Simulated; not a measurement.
# ZnAg: stress in a strained cell

Aim: deform ZnAg (equal xx and yy strain of +2 %) and compute stress, forces and field gradients with LAPW, PAW and all-electron datasets made for the crystal.

Computed with an electronic-structure code (DFT LDA, scalar-relativistic, unless a step's input says otherwise).

## 1. The system as given

Symmetry: Pm-3m, No. 221, cubic system. Conventional cell: a = 3.156 Å, b = 3.156 Å, c = 3.156 Å, α = 90.00°, β = 90.00°, γ = 90.00°. Zn (site symmetry m-3m) has 8 Ag at 2.73 Å as nearest neighbours. Ag (site symmetry m-3m) has 8 Zn at 2.73 Å as nearest neighbours.

Coordinates:

```
Zn Ag
1.0
     3.15600    0.00000    0.00000
     0.00000    3.15600    0.00000
     0.00000    0.00000    3.15600
Zn Ag
1 1
Direct
  0.50000 0.50000 0.50000
  0.00000 0.00000 0.00000
```

Atoms are numbered in the order of the input: Zn1, Ag2.

## 2. After the deformation

Space group Pm-3m before, P4/mmm after.

## 3. All-electron LAPW

Contents of input.yaml:

```yaml
crystal:
  lattice:
    - [3.21912, 0.0, 0.0]
    - [0.0, 3.21912, 0.0]
    - [0.0, 0.0, 3.156]
  atoms:
    - { symbol: Zn, position: [0.5, 0.5, 0.5] }
    - { symbol: Ag, position: [0.0, 0.0, 0.0] }
kpoints:
  mp_grid: { grid: [12, 12, 12] }
  band_path:
    path:
      - [0.0, 0.0, 0.0]
      - [0.0, 0.5, 0.0]
      - [0.5, 0.5, 0.0]
      - [0.0, 0.0, 0.0]
      - [0.0, 0.0, 0.5]
      - [0.0, 0.5, 0.5]
      - [0.5, 0.5, 0.5]
      - [0.0, 0.0, 0.5]
      - [0.0, 0.5, 0.0]
    npoints: 5
scf:
  occupations: { method: fermi_dirac, width: 0.03 }
hamiltonian:
  xc: lda
  pseudopotentials: { kind: all_electron, lapw: { basis_error: 0.00025 } }
output:
  forces: true
  stress: true
  eigenvalues: true
```

Launch:

```console
$ dft run input.yaml --threads 1 --pin off --max-ram 3072MiB --backend cpu --events-out ev --progress --plain --runs-dir out
```

What it wrote, shortened:

```text
LAPW: plane waves up to 8.766 Å⁻¹, error target 2.5e-4 eV per atom; small_component_spin mean_spin; Zn in spheres of 1.361 Å, 20 of its electrons in bands, Dirac shells []; Ag in spheres of 1.408 Å, 29 of its electrons in bands, Dirac shells []
[...]
Pseudopotentials: kind: all_electron
Pseudopotential: Zn, LAPW, valence charge 20, Koelling and Harmon's equation, gaussian nucleus
Pseudopotential: Ag, LAPW, valence charge 29, Koelling and Harmon's equation, gaussian nucleus
Functional definition: SPW92
[...]
Crystal: 2 atoms, lattice volume = 32.705 Å³
Basis set: ecut = 292.79475193942136 eV, 381 PW (Γ), exchange–correlation at level 2
Bands: 30, of which v1, the nominal top of the filled ones, is band 25 counted from 1 (24 counted from 0)
Symmetry: 16 space group operations
Space group: P4/mmm (ITA 123), of the structure as read, at distance tolerance 3.2e-5 Å
k-points: 196 of 1728
[...]
SCF iter   1: F=—  HF=-193324.888708 eV  |F-HF|=—  |Δ(HF+E_count)|=         —  Δρ=2.36e-2  dr2=1.30e-1  ethr=2.65e-4  ⟨swp⟩=2.9  Hψ=37923  notcnv=0
[...]
the basis was enlarged: its passes take 119.6 KiB over the memory plan, 1 of 1 planned eigensolver slots
[...]
SCF iter  10: F=-193324.402880 eV  HF=-193324.402880 eV  |F-HF|=5.24e-8  |Δ(HF+E_count)|=   1.80e-8  Δρ=7.93e-6  dr2=3.75e-8  ethr=3.68e-10  ⟨swp⟩=2.0  Hψ=16727  notcnv=0
[...]
NSCF: frozen V_eff on 41 k-points
SCF converged after 10 iterations
Free energy (F): -193324.402880 eV
[...]
E sigma→0 (E₀):  -193324.401866 eV
Entropy (-TS):   -0.002028 eV (-1.014 meV/atom)
Fermi energy:    15.912837 eV
[...]
--- Forces (eV/Å), atoms counted from 1 ---
  atom   1  Zn    -0.00000000     0.00000000     0.00000000
  atom   2  Ag    -0.00000000     0.00000000     0.00000000
[...]
--- Stress (GPa, compression-positive) ---
      -11.334250      -0.000000      -0.000000
       -0.000000     -11.334250      -0.000000
       -0.000000      -0.000000     -10.441060
  P = ⅓ Tr σ = -11.0365 GPa (-110.365 kbar)
--- Band table (eV; the first three rows and the last of 196) ---
[...]
```

It took 33 s on 1 thread of Intel Xeon 6975P-C (Granite Rapids), shared host; peak memory 0.84 GiB.

Read from it: pressure -11.04 GPa; no gap.

## 4. Frozen-core PAW

Contents of input.yaml:

```yaml
crystal:
  lattice:
    - [3.21912, 0.0, 0.0]
    - [0.0, 3.21912, 0.0]
    - [0.0, 0.0, 3.156]
  atoms:
    - { symbol: Zn, position: [0.5, 0.5, 0.5] }
    - { symbol: Ag, position: [0.0, 0.0, 0.0] }
kpoints:
  mp_grid: { grid: [12, 12, 12] }
scf:
  occupations: { method: fermi_dirac, width: 0.03 }
hamiltonian:
  xc: lda
  pseudopotentials: { kind: paw }
output:
  forces: true
  stress: true
  eigenvalues: true
  efg: { contact_densities: true }
```

Launch:

```console
$ dft run input.yaml --threads 1 --pin off --max-ram 3072MiB --backend cpu --events-out ev --progress --plain --runs-dir out
```

What it wrote, shortened:

```text
Ag: output.efg is read without spin–orbit coupling, which moves field gradients at and beside such atoms by some per cent and up to a factor of two; PAW files take it under magnetization.noncollinear and magnetization.spin_orbit
[...]
Pseudopotentials: kind: paw
Pseudopotential: Zn, paw, valence charge 12, recommended cutoff 420 eV (normal)
Pseudopotential: Ag, paw, valence charge 19, recommended cutoff 420 eV (normal)
[... 1 set-up line as earlier in the session ...]
[...]
Crystal: 2 atoms, lattice volume = 32.705 Å³
Basis set: ecut = 420 eV, 619 PW (Γ)
Bands: 20, of which v1, the nominal top of the filled ones, is band 16 counted from 1 (15 counted from 0)
[... 2 set-up lines as earlier in the session ...]
k-points: 196 of 1728
[...]
  atom   1  Zn     0.00000000    -0.00000000    -0.00000000
  atom   2  Ag     0.00000000     0.00000000     0.00000000
[...]
--- Stress (GPa, compression-positive) ---
      -11.342811      -0.000000      -0.000000
       -0.000000     -11.342811      -0.000000
       -0.000000      -0.000000     -10.447090
  P = ⅓ Tr σ = -11.0442 GPa (-110.442 kbar)
--- PAW observables at the nuclei: V_zz in 10²¹ V/m², potentials from the cell's mean, atoms counted from 1 ---
  atom   1  Zn V_zz =    -0.146748   η = 0.0000   by run symmetry: allowed
            electrostatic potential = -3948.940992 V   contact ρ = 165749.121263 e/Å³
  atom   2  Ag V_zz =    -0.827280   η = 0.0000   by run symmetry: allowed
            electrostatic potential = -7479.857689 V   contact ρ = 944556.627048 e/Å³
--- Band table (eV; the first three rows and the last of 196) ---
  k-point 0: bands = ["-78.4446", "-41.9705", "-41.9705", "-41.9607", "4.6801", "6.0822", "6.0827", "6.5730", "6.5998", "6.5998", "8.5377", "8.5914", "9.6424", "9.6711", "9.6711", "18.8561", "18.8561", "19.4298", "23.3554", "24.6403"]
[...]
```

It took 4.3 s on 1 thread of Intel Xeon 6975P-C (Granite Rapids), shared host; peak memory 0.46 GiB.

In short: pressure -11.04 GPa; no gap; Vzz Zn1 -0.15 (η = 0.00), Ag2 -0.83 (η = 0.00) (10²¹ V/m²).

## 5. Datasets made for this crystal

input.yaml: that of step 4 with these lines changed.

```diff
@@ -14,3 +14,3 @@
   xc: lda
-  pseudopotentials: { kind: paw }
+  pseudopotentials: { kind: all_electron, datasets: crystal }
 output:
```

Launch:

```console
$ dft run input.yaml --threads 1 --pin off --max-ram 3072MiB --backend cpu --events-out ev --progress --plain --runs-dir out
```

What it wrote, shortened:

```text
[...]
Ag: output.efg is read without spin–orbit coupling, which moves field gradients at and beside such atoms by some per cent and up to a factor of two; PAW files take it under magnetization.noncollinear and magnetization.spin_orbit
[...]
[... 1 set-up line as earlier in the session ...]
Pseudopotential: Zn, paw, valence charge 12, recommended cutoff 260 eV (normal), Koelling and Harmon's equation, gaussian nucleus
Pseudopotential: Ag, paw, valence charge 19, recommended cutoff 260 eV (normal), Koelling and Harmon's equation, gaussian nucleus
[... 1 set-up line as earlier in the session ...]
[...]
Crystal: 2 atoms, lattice volume = 32.705 Å³
Basis set: ecut = 260 eV, 305 PW (Γ)
Bands: 16, of which v1, the nominal top of the filled ones, is band 12 counted from 1 (11 counted from 0)
[... 2 set-up lines as earlier in the session ...]
[...]
  atom   1  Zn    -0.00000000    -0.00000000     0.00000000
  atom   2  Ag     0.00000000     0.00000000     0.00000000
[...]
--- Stress (GPa, compression-positive) ---
      -11.334029      -0.000000      -0.000000
       -0.000000     -11.334029      -0.000000
       -0.000000      -0.000000     -10.440926
  P = ⅓ Tr σ = -11.0363 GPa (-110.363 kbar)
  It holds what live shells' own plane waves past their cutoff add
--- PAW observables at the nuclei: V_zz in 10²¹ V/m², potentials from the cell's mean, atoms counted from 1 ---
  atom   1  Zn V_zz =    -0.150972   η = 0.0000   by run symmetry: allowed
            electrostatic potential = -3945.548367 V   contact ρ = 165817.659064 e/Å³
  atom   2  Ag V_zz =    -0.843296   η = 0.0000   by run symmetry: allowed
            electrostatic potential = -7475.763433 V   contact ρ = 944537.483290 e/Å³
--- Band table (eV; the first three rows and the last of 196) ---
  k-point 0: bands = ["6.7558", "8.1649", "8.1654", "8.6579", "8.6847", "8.6847", "10.6136", "10.6677", "11.7195", "11.7480", "11.7480", "20.9293", "20.9293", "21.5029"]
[...]
```

Wall time 13 s (1 thread of Intel Xeon 6975P-C (Granite Rapids), shared host); peak memory 0.71 GiB.

Read from it: pressure -11.04 GPa; no gap; Vzz Zn1 -0.15 (η = 0.00), Ag2 -0.84 (η = 0.00) (10²¹ V/m²).

## 6. Stress and forces compared

Stress (GPa, compression positive):

| method | xx | yy | zz | yz | xz | xy |
| --- | --- | --- | --- | --- | --- | --- |
| LAPW | -11.33 | -11.33 | -10.44 | 0.00 | 0.00 | 0.00 |
| PAW | -11.34 | -11.34 | -10.45 | 0.00 | 0.00 | 0.00 |
| crystal datasets | -11.33 | -11.33 | -10.44 | 0.00 | 0.00 | 0.00 |

| method | pressure (GPa) | Vzz Zn1 (10²¹ V/m²) | Vzz Ag2 (10²¹ V/m²) | SCF cycles, all passes |
| --- | --- | --- | --- | --- |
| LAPW | -11.04 | – | – | 10 |
| PAW | -11.04 | -0.15 | -0.83 | 7 |
| crystal datasets | -11.04 | -0.15 | -0.84 | 10 |

## 7. Results

| quantity | value |
| --- | --- |
| pressure | LAPW -11.04, PAW -11.04, crystal datasets -11.04 GPa |
| largest shear or deviatoric stress (LAPW) | 0.60 GPa |

The largest part of the stress beyond the pressure is 0.60 GPa in size, in the zz component; the atoms are carried along and not relaxed. No run of the undeformed cell stands beside it, so the pressure holds what the given cell had before the change. PAW: stress within 0.01 GPa of LAPW. Crystal datasets: stress within 0.01 GPa of LAPW.
